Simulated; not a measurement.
**Nudged elastic band run: Si16W8N**

The input (input.yaml):

```yaml
crystal:
  lattice:
    - [6.4276, 0.0, 0.0]
    - [0.0, 6.4276, 0.0]
    - [0.0, 0.0, 18.535618]
  atoms:
    - { symbol: Si, position: [-0.00264938, 1.14e-06, 0.19101404] }
    - { symbol: Si, position: [0.25, 0.25, 0.123777] }
    - { symbol: W, position: [0.0, 0.0, 0.0539502] }
    - { symbol: Si, position: [0.26640842, 0.22624454, 0.40637213] }
    - { symbol: Si, position: [0.00147975, 1.76e-06, 0.33486881] }
    - { symbol: W, position: [0.2475322, 0.25227357, 0.26345445] }
    - { symbol: Si, position: [-0.00090318, 0.49999732, 0.19299282] }
    - { symbol: Si, position: [0.25, 0.75, 0.123777] }
    - { symbol: W, position: [0.0, 0.5, 0.0539502] }
    - { symbol: Si, position: [0.26641184, 0.77375345, 0.40637278] }
    - { symbol: Si, position: [0.01291516, 0.49999675, 0.34611812] }
    - { symbol: W, position: [0.24752746, 0.74772947, 0.26345544] }
    - { symbol: Si, position: [0.50084555, -1.28e-06, 0.19224574] }
    - { symbol: Si, position: [0.75, 0.25, 0.123777] }
    - { symbol: W, position: [0.5, 0.0, 0.0539502] }
    - { symbol: Si, position: [0.65976539, 0.29539852, 0.41849217] }
    - { symbol: Si, position: [0.50266217, 6.0e-08, 0.33251317] }
    - { symbol: W, position: [0.7510435, 0.25113007, 0.26808389] }
    - { symbol: Si, position: [0.50215167, 0.5000011, 0.18963288] }
    - { symbol: Si, position: [0.75, 0.75, 0.123777] }
    - { symbol: W, position: [0.5, 0.5, 0.0539502] }
    - { symbol: Si, position: [0.65977451, 0.70460946, 0.41849209] }
    - { symbol: Si, position: [0.49714671, 0.50000017, 0.32600534] }
    - { symbol: W, position: [0.75104918, 0.74886764, 0.2680845] }
    - { symbol: "N", position: [0.10693637, -2.49e-06, 0.42707707] }
basis:
  ecutwfc: 420.0
kpoints:
  mp_grid: { grid: [3, 3, 1] }
hamiltonian:
  xc: pbe
  pseudopotentials: { kind: paw, paw: { folder: soft_1 } }
scf:
  occupations: { method: fermi_dirac, width: 0.15 }
  lower_state_search: "off"
neb:
  images: 7
  f_tol: 0.03
  initial_path: idpp
  max_iterations: 17
  optimiser: lbfgs
  spring: { min: 2.0, max: 10.0 }
  constraints: [{ sites: [1, 2, 7, 8, 13, 14, 19, 20] }]
  final_atoms:
    - { symbol: Si, position: [0.00084555, -1.28e-06, 0.19224574] }
    - { symbol: Si, position: [0.25, 0.25, 0.123777] }
    - { symbol: W, position: [0.0, 0.0, 0.0539502] }
    - { symbol: Si, position: [0.15976539, 0.29539852, 0.41849217] }
    - { symbol: Si, position: [0.00266217, 6.0e-08, 0.33251317] }
    - { symbol: W, position: [0.2510435, 0.25113007, 0.26808389] }
    - { symbol: Si, position: [0.00215167, 0.5000011, 0.18963288] }
    - { symbol: Si, position: [0.25, 0.75, 0.123777] }
    - { symbol: W, position: [0.0, 0.5, 0.0539502] }
    - { symbol: Si, position: [0.15977451, 0.70460946, 0.41849209] }
    - { symbol: Si, position: [-0.00285329, 0.50000017, 0.32600534] }
    - { symbol: W, position: [0.25104918, 0.74886764, 0.2680845] }
    - { symbol: Si, position: [0.49735062, 1.14e-06, 0.19101404] }
    - { symbol: Si, position: [0.75, 0.25, 0.123777] }
    - { symbol: W, position: [0.5, 0.0, 0.0539502] }
    - { symbol: Si, position: [0.76640842, 0.22624454, 0.40637213] }
    - { symbol: Si, position: [0.50147975, 1.76e-06, 0.33486881] }
    - { symbol: W, position: [0.7475322, 0.25227357, 0.26345445] }
    - { symbol: Si, position: [0.49909682, 0.49999732, 0.19299282] }
    - { symbol: Si, position: [0.75, 0.75, 0.123777] }
    - { symbol: W, position: [0.5, 0.5, 0.0539502] }
    - { symbol: Si, position: [0.76641184, 0.77375345, 0.40637278] }
    - { symbol: Si, position: [0.51291516, 0.49999675, 0.34611812] }
    - { symbol: W, position: [0.74752746, 0.74772947, 0.26345544] }
    - { symbol: "N", position: [0.60693637, -2.49e-06, 0.42707707] }
  order_check: false
```

Launched with:

```bash
$ dft run input.yaml --threads 4 --pin off --max-ram 10240MiB --backend cpu --events-out ev --progress --plain --runs-dir out
```

Output, in part (warnings, iteration lines):

```
NEB end point (image 0): max|allowed force component| = 1.179e-2 eV/Å (the criterion of neb.relax_end_points is 1.000e-2)
NEB end point (image 8): max|allowed force component| = 1.180e-2 eV/Å (the criterion of neb.relax_end_points is 1.000e-2)
NEB iter   1: max|band force component| = 2.743e0 eV/Å  barrier→ = 3.2719 eV  barrier← = 3.2719 eV  Δτ_max = 0.0440 Å  (99 SCF iters)
NEB iter   2: max|band force component| = 2.662e0 eV/Å  barrier→ = 2.8625 eV  barrier← = 2.8625 eV  Δτ_max = 0.2000 Å  (50 SCF iters)
NEB iter   3: max|band force component| = 1.630e0 eV/Å  barrier→ = 1.6730 eV  barrier← = 1.6730 eV  Δτ_max = 0.2000 Å  (58 SCF iters)
NEB iter   4: max|band force component| = 2.432e0 eV/Å  barrier→ = 1.5940 eV  barrier← = 1.5940 eV  Δτ_max = 0.0373 Å  (57 SCF iters)
NEB iter   5: max|band force component| = 1.267e0 eV/Å  barrier→ = 1.4196 eV  barrier← = 1.4196 eV  Δτ_max = 0.0687 Å  (46 SCF iters)
NEB iter   6: max|band force component| = 6.032e-1 eV/Å  barrier→ = 1.3145 eV  barrier← = 1.3145 eV  Δτ_max = 0.0372 Å  (51 SCF iters)
NEB iter   7: max|band force component| = 6.129e-1 eV/Å  barrier→ = 1.2775 eV  barrier← = 1.2775 eV  Δτ_max = 0.0098 Å  (49 SCF iters)
NEB iter   8: max|band force component| = 7.302e-1 eV/Å  barrier→ = 1.2652 eV  barrier← = 1.2652 eV  CI = image 3  Δτ_max = 0.0108 Å  (41 SCF iters)
NEB iter   9: max|band force component| = 7.158e-1 eV/Å  barrier→ = 1.2614 eV  barrier← = 1.2614 eV  CI = image 3  Δτ_max = 0.1972 Å  (39 SCF iters)
NEB iter  10: max|band force component| = 1.338e0 eV/Å  barrier→ = 1.2739 eV  barrier← = 1.2739 eV  CI = image 3  Δτ_max = 0.0212 Å  (56 SCF iters)
NEB iter  11: max|band force component| = 8.508e-1 eV/Å  barrier→ = 1.2315 eV  barrier← = 1.2315 eV  CI = image 3  Δτ_max = 0.0679 Å  (42 SCF iters)
NEB iter  12: max|band force component| = 8.433e-1 eV/Å  barrier→ = 1.2014 eV  barrier← = 1.2014 eV  CI = image 3  Δτ_max = 0.0577 Å  (49 SCF iters)
NEB iter  13: max|band force component| = 8.285e-1 eV/Å  barrier→ = 1.1887 eV  barrier← = 1.1887 eV  CI = image 3  Δτ_max = 0.2000 Å  (48 SCF iters)
NEB iter  14: max|band force component| = 1.875e0 eV/Å  barrier→ = 1.1697 eV  barrier← = 1.1697 eV  CI = image 3  Δτ_max = 0.0339 Å  (53 SCF iters)
NEB iter  15: max|band force component| = 1.185e0 eV/Å  barrier→ = 1.1425 eV  barrier← = 1.1425 eV  CI = image 3  Δτ_max = 0.1097 Å  (44 SCF iters)
NEB iter  16: max|band force component| = 9.506e-1 eV/Å  barrier→ = 1.1275 eV  barrier← = 1.1275 eV  CI = image 3  Δτ_max = 0.1137 Å  (50 SCF iters)
NEB iter  17: max|band force component| = 7.104e-1 eV/Å  barrier→ = 1.1173 eV  barrier← = 1.1173 eV  CI = image 3  Δτ_max = 0.0989 Å  (50 SCF iters)
Error: NEB band did not converge after 17 iterations: max|band force component| = 7.10e-1 eV/Å (threshold 3.0e-2); raise `neb.max_iterations` in a new run, which can start from the last band evaluated (`neb.initial_path`, with `crystal.atoms` and `neb.final_atoms` set to its first and last images), …
```

It did not converge within its limit. The band didn't meet its force threshold, so its energies are provisional: the largest band force was still 0.71 eV/Å, and over the last iterations the top moved between 1.12 and 1.14 eV. Limits of this set-up: coarse k mesh, thin slab, slab without dipole correction, a typed lattice constant that wasn't relaxed here.

Final band (atoms are numbered from 1 in the order of the input):

| image | path coordinate (Å) | energy (eV) | Si4–Si17 (Å) | Si4–N25 (Å) | Si5–N25 (Å) |
| --- | --- | --- | --- | --- | --- |
| 0 | 0.00 | 0.00 | 2.51 | 1.82 | 1.84 |
| 1 | 0.84 | 0.50 | 2.60 | 1.78 | 2.02 |
| 2 | 1.35 | 1.02 | 2.68 | 1.72 | 2.48 |
| 3 | 1.78 | 1.12 | 2.73 | 1.70 | 2.79 |
| 4 | 2.37 | 0.71 | 2.65 | 1.76 | 2.90 |
| 5 | 3.11 | 0.21 | 2.63 | 1.85 | 3.11 |
| 6 | 3.94 | 0.49 | 2.63 | 1.79 | 3.44 |
| 7 | 4.77 | 0.55 | 2.86 | 2.62 | 3.26 |
| 8 | 5.61 | 0.00 | 3.29 | 3.45 | 3.09 |

Time of the run: 30 min on 4 threads of Arm Neoverse V2, on a shared host, peak memory 4.7 GiB.
